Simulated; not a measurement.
**ScB2: response to strain**

Aim: deform ScB2 (zz strain of -1 %) and compute stress, forces and field gradients with LAPW, PAW and all-electron datasets made for the crystal.

Method: DFT PBEsol, scalar-relativistic.

**1. The starting structure**

It takes space group P6/mmm (No. 191, hexagonal). The conventional cell has a = 3.150 Å, b = 3.150 Å, c = 3.520 Å, α = 90.00°, β = 90.00°, γ = 120.00°. Sc (site symmetry 6/mmm) is surrounded by 12 B at 2.53 Å. B (site symmetry -6m2) has 3 B at 1.82 Å and 6 Sc at 2.53 Å in its first shell of neighbours.

Structure file:

```xyz
3
Lattice="3.1500 0.0000 0.0000 -1.5750 2.7280 0.0000 0.0000 0.0000 3.5200" Properties=species:S:1:pos:R:3 pbc="T T T"
Sc    0.0000    0.0000    0.0000
B     0.0000    1.8187    1.7600
B     1.5750    0.9093    1.7600
```

Atoms are numbered in the order of the input: Sc1, B2, B3.

**2. After the deformation**

Space group P6/mmm before, P6/mmm after.

**3. All-electron LAPW**

input.yaml

```yaml
crystal:
  lattice:
    - [3.1499999905, 0.0, 0.0]
    - [-1.5749999953, 2.7279800137, 0.0]
    - [0.0, 0.0, 3.4848]
  atoms:
    - { symbol: Sc, position: [0.0, 0.0, 0.0] }
    - { symbol: B, position: [0.3333333333, 0.6666666667, 0.5] }
    - { symbol: B, position: [0.6666666667, 0.3333333333, 0.5] }
kpoints:
  mp_grid: { grid: [12, 12, 9] }
  band_path:
    path:
      - [0.0, 0.0, 0.0]
      - [0.5, 0.0, 0.0]
      - [0.3333333333, 0.3333333333, 0.0]
      - [0.0, 0.0, 0.0]
      - [0.0, 0.0, 0.5]
      - [0.5, 0.0, 0.5]
      - [0.3333333333, 0.3333333333, 0.5]
      - [0.0, 0.0, 0.5]
      - [0.5, 0.0, 0.5]
    npoints: 5
scf:
  occupations: { method: fermi_dirac, width: 0.03 }
hamiltonian:
  xc: pbesol
  pseudopotentials: { kind: all_electron, lapw: { basis_error: 0.001 } }
output:
  forces: true
  stress: true
  eigenvalues: true
```

Started as:

```console
dft run input.yaml --threads 1 --pin off --max-ram 4096MiB --backend cpu --events-out ev --progress --plain --runs-dir out
```

The log of the run, cut to the lines that bear on the results:

```text
LAPW: plane waves up to 8.654 Å⁻¹, error target 1.0e-3 eV per atom; small_component_spin mean_spin; B in spheres of 0.909 Å, 5 of its electrons in bands, Dirac shells []; Sc in spheres of 1.275 Å, 17 of its electrons in bands, Dirac shells []
[...]
Pseudopotentials: kind: all_electron
Pseudopotential: Sc, LAPW, valence charge 17, Koelling and Harmon's equation, gaussian nucleus
Pseudopotential: B, LAPW, valence charge 5, Koelling and Harmon's equation, gaussian nucleus
Functional definition: PBEsol
[...]
Crystal: 3 atoms, lattice volume = 29.945 Å³
Basis set: ecut = 285.3100500971112 eV, 339 PW (Γ), exchange–correlation at level 2
Bands: 18, of which v1, the nominal top of the filled ones, is band 14 counted from 1 (13 counted from 0)
Symmetry: 24 space group operations
Space group: P6/mmm (ITA 191), of the structure as read, at distance tolerance 3.1e-5 Å
k-points: 95 of 1296
[...]
SCF iter   1: F=—  HF=-22120.933548 eV  |F-HF|=—  |Δ(HF+E_count)|=         —  Δρ=7.47e-2  dr2=3.26e0  ethr=1.21e-2  ⟨swp⟩=2.0  Hψ=11131  notcnv=0
[...]
the basis was enlarged: its passes take 55.1 KiB over the memory plan, 1 of 1 planned eigensolver slots
[...]
SCF iter   7: F=-22119.704502 eV  HF=-22119.704502 eV  |F-HF|=5.46e-8  |Δ(HF+E_count)|=   3.91e-6  Δρ=1.46e-5  dr2=9.13e-8  ethr=1.09e-8  ⟨swp⟩=3.0  Hψ=5000  notcnv=0
[...]
NSCF: frozen V_eff on 41 k-points
SCF converged after 7 iterations
Free energy (F): -22119.704502 eV
[...]
E sigma→0 (E₀):  -22119.703500 eV
Entropy (-TS):   -0.002004 eV (-0.668 meV/atom)
Fermi energy:    12.480153 eV
[...]
--- Forces (eV/Å), atoms counted from 1 ---
  atom   1  Sc     0.00000000     0.00000000     0.00000000
  atom   2  B     -0.00000000    -0.00000000     0.00000000
  atom   3  B      0.00000000     0.00000000     0.00000000
[...]
--- Stress (GPa, compression-positive) ---
       -4.307476      -0.000000       0.000000
       -0.000000      -4.307476       0.000000
        0.000000       0.000000      -1.075072
  P = ⅓ Tr σ = -3.2300 GPa (-32.300 kbar)
--- Band table (eV; the first three rows and the last of 95) ---
  k-point 0: bands = ["-368.2492", "-368.2228", "-368.2228", "-158.6601", "-158.6496", "-35.4982", "-14.3229", "-14.0107", "-14.0107", "0.8875", "11.0254", "11.5327", "11.5327", "12.0639", "16.6165", "16.6165", "17.4609", "17.4609"]
[...]
```

It took 15 s on 1 thread of Arm Neoverse V1, shared host; peak memory 0.36 GiB.

Read from it: pressure -3.23 GPa; no gap.

**4. PAW with frozen cores**

input.yaml

```yaml
crystal:
  lattice:
    - [3.1499999905, 0.0, 0.0]
    - [-1.5749999953, 2.7279800137, 0.0]
    - [0.0, 0.0, 3.4848]
  atoms:
    - { symbol: Sc, position: [0.0, 0.0, 0.0] }
    - { symbol: B, position: [0.3333333333, 0.6666666667, 0.5] }
    - { symbol: B, position: [0.6666666667, 0.3333333333, 0.5] }
kpoints:
  mp_grid: { grid: [12, 12, 9] }
scf:
  occupations: { method: fermi_dirac, width: 0.03 }
hamiltonian:
  xc: pbesol
  pseudopotentials: { kind: paw }
output:
  forces: true
  stress: true
  eigenvalues: true
  efg: { contact_densities: true }
  write_density: true
  write_potential: true
  elf: true
  volumetric_format: npy
```

Started as:

```console
dft run input.yaml --threads 1 --pin off --max-ram 4096MiB --backend cpu --events-out ev --progress --plain --runs-dir out
```

The log of the run, cut to the lines that bear on the results:

```text
[...]
Pseudopotentials: kind: paw
Pseudopotential: Sc, paw, valence charge 11, recommended cutoff 420 eV (normal)
Pseudopotential: B, paw, valence charge 3, recommended cutoff 420 eV (normal)
[... 1 set-up line as earlier in the session ...]
[...]
Crystal: 3 atoms, lattice volume = 29.945 Å³
Basis set: ecut = 420 eV, 563 PW (Γ), exchange–correlation on 48×48×48 points (8 copies of the dense FFT grid, shifted against one another)
Bands: 13, of which v1, the nominal top of the filled ones, is band 9 counted from 1 (8 counted from 0)
[... 2 set-up lines as earlier in the session ...]
k-points: 95 of 1296
[...]
SCF iter   1: F=—  HF=-2419.389253 eV  |F-HF|=—  |Δ(HF+E_count)|=         —  Δρ=3.89e-3  dr2=3.85e-3  ethr=1.77e-3  ⟨swp⟩=4.3  Hψ=5780  notcnv=0
[...]
--- Stress (GPa, compression-positive) ---
       -4.276098      -0.000000       0.000000
       -0.000000      -4.276098       0.000000
        0.000000       0.000000      -1.113470
  P = ⅓ Tr σ = -3.2219 GPa (-32.219 kbar)
--- PAW observables at the nuclei: V_zz in 10²¹ V/m², potentials from the cell's mean, atoms counted from 1 ---
  atom   1  Sc V_zz =    +1.365144   η = 0.0000   by run symmetry: allowed
            electrostatic potential = -2372.679884 V   contact ρ = 48425.766603 e/Å³
  atom   2  B  V_zz =    +0.498224   η = 0.0000   by run symmetry: allowed
            electrostatic potential = -328.991133 V   contact ρ = 481.574337 e/Å³
  atom   3  B  V_zz =    +0.498224   η = 0.0000   by run symmetry: allowed
            electrostatic potential = -328.991133 V   contact ρ = 481.574337 e/Å³
--- Band table (eV; the first three rows and the last of 95) ---
  k-point 0: bands = ["-35.9011", "-14.7304", "-14.4163", "-14.4163", "0.4794", "10.6175", "11.1268", "11.1268", "11.6575", "16.2105", "16.2105", "17.0554", "17.0554"]
[...]
```

Wall time 4.1 s (1 thread of Arm Neoverse V1, shared host); peak memory 0.36 GiB.

Read from it: pressure -3.22 GPa; no gap; Vzz Sc1 1.37 (η = 0.00), B2 0.50 (η = 0.00) (10²¹ V/m²).

Density in a lattice plane of the grid's cell (edges 3.15 and 3.15 Å, at 0.500 of the third edge), which holds B.

Ten even steps from '0' (0.12 e/Å³) to '9' (0.81 e/Å³):
```
000012346789987543210000
001123467899986543210000
011234678999986532211000
122346778888876543211111
234567876567876543222122
445777643357876544333333
567887533468987655444445
788997545689987766666666
899998667999988877777788
999988888999999988888999
888777777888999976689999
766666666778998654579988
554444455678986433578876
433333344567875334677754
222122234567876567876543
111111234567888887764322
000011223568999987643211
000001234568999876432110
000001234578998764321000
000011235678987653211000
```
Columns run along the first of these edges and rows up along the second, over one cell in 24 and 20 even steps from the bottom left corner. Atoms in the plane (fractional): B at (0.33, 0.67), B at (0.67, 0.33).

ELF in the same plane.

Ten even steps from '0' (0.01) to '9' (0.89):
```
112345678999999876532111
123456678888887765432211
234556666666666665433222
455665543223456665543333
566764210001246766554445
777753100001467877665566
888752000013678887666677
998742000136899987666788
999752112468999876556789
999753235799999753235799
998765567899986421125799
988766678999863100024789
877666678887631000025788
766556677876410000135777
554445566764210001246766
433334556665432234556655
222233456666666666665543
111223456778888887665432
111123567899999987654321
111234578999999987543211
```
Columns run along the first of these edges and rows up along the second, over one cell in 24 and 20 even steps from the bottom left corner. Atoms in the plane (fractional): B at (0.33, 0.67), B at (0.67, 0.33).

Both are smooth fields of the valence electrons: close to the nuclei they are not physical.

Maxima of ELF outside the ion cores: 0.89 on the B–B line, 0.9 Å from B; 0.68 beside B, off the lines to its neighbours, 1.0 Å from B.

**5. All-electron PAW on datasets made for the crystal**

Changes to input.yaml since step 4:

```diff
@@ -15,3 +15,3 @@
   xc: pbesol
-  pseudopotentials: { kind: paw }
+  pseudopotentials: { kind: all_electron, datasets: crystal }
 output:
@@ -21,5 +21 @@
   efg: { contact_densities: true }
-  write_density: true
-  write_potential: true
-  elf: true
-  volumetric_format: npy
```

Started as:

```console
dft run input.yaml --threads 1 --pin off --max-ram 4096MiB --backend cpu --events-out ev --progress --plain --runs-dir out
```

The log of the run, cut to the lines that bear on the results:

```text
[...]
[... 1 set-up line as earlier in the session ...]
Pseudopotential: Sc, paw, valence charge 11, recommended cutoff 320 eV (normal), Koelling and Harmon's equation, gaussian nucleus
Pseudopotential: B, paw, valence charge 3, recommended cutoff 320 eV (normal), Koelling and Harmon's equation, gaussian nucleus
[... 1 set-up line as earlier in the session ...]
[...]
Crystal: 3 atoms, lattice volume = 29.945 Å³
Basis set: ecut = 320 eV, 389 PW (Γ), exchange–correlation on 40×40×48 points (8 copies of the dense FFT grid, shifted against one another)
Bands: 13, of which v1, the nominal top of the filled ones, is band 9 counted from 1 (8 counted from 0)
[... 2 set-up lines as earlier in the session ...]
k-points: 95 of 1296
[...]
  atom   3  B      0.00000000     0.00000000     0.00000000
[...]
--- Stress (GPa, compression-positive) ---
       -4.305166      -0.000000       0.000000
       -0.000000      -4.305166       0.000000
        0.000000       0.000000      -1.073708
  P = ⅓ Tr σ = -3.2280 GPa (-32.280 kbar)
--- PAW observables at the nuclei: V_zz in 10²¹ V/m², potentials from the cell's mean, atoms counted from 1 ---
  atom   1  Sc V_zz =    +1.361037   η = 0.0000   by run symmetry: allowed
            electrostatic potential = -2371.243491 V   contact ρ = 48471.110354 e/Å³
  atom   2  B  V_zz =    +0.524154   η = 0.0000   by run symmetry: allowed
            electrostatic potential = -328.271638 V   contact ρ = 481.598420 e/Å³
  atom   3  B  V_zz =    +0.524154   η = 0.0000   by run symmetry: allowed
            electrostatic potential = -328.271638 V   contact ρ = 481.598420 e/Å³
--- Band table (eV; the first three rows and the last of 95) ---
  k-point 0: bands = ["-35.4984", "-14.3228", "-14.0110", "-14.0110", "0.8876", "11.0254", "11.5326", "11.5326", "12.0639", "16.6163", "16.6163"]
[...]
```

Run time: 10 s. Hardware: 1 thread of Arm Neoverse V1, shared host; peak memory 0.43 GiB.

Read from it: pressure -3.23 GPa; no gap; Vzz Sc1 1.36 (η = 0.00), B2 0.52 (η = 0.00) (10²¹ V/m²).

**6. Side by side**

Stress (GPa, compression positive):

```csv
method,xx,yy,zz,yz,xz,xy
LAPW,-4.31,-4.31,-1.08,0.00,0.00,0.00
PAW,-4.28,-4.28,-1.11,0.00,0.00,0.00
crystal datasets,-4.31,-4.31,-1.07,0.00,0.00,0.00
```

```
          method  pressure (GPa)  Vzz Sc1 (10²¹ V/m²)  Vzz B2 (10²¹ V/m²)  SCF cycles, by the record's count
            LAPW           -3.23                    –                   –                                  7
             PAW           -3.22                 1.37                0.50                                  6
crystal datasets           -3.23                 1.36                0.52                                 10
```

**7. What came out**

| quantity | value |
| --- | --- |
| pressure | LAPW -3.23, PAW -3.22, crystal datasets -3.23 GPa |
| largest shear or deviatoric stress (LAPW) | 2.15 GPa |

What this shows: The largest part of the stress beyond the pressure is 2.15 GPa in size, in the zz component; the atoms are carried along and not relaxed. No run of the undeformed cell stands beside it, so pressure and stress hold what the given cell had before the change, as far as its symmetry allows. PAW: stress within 0.04 GPa of LAPW. Crystal datasets: stress within 0.01 GPa of LAPW.
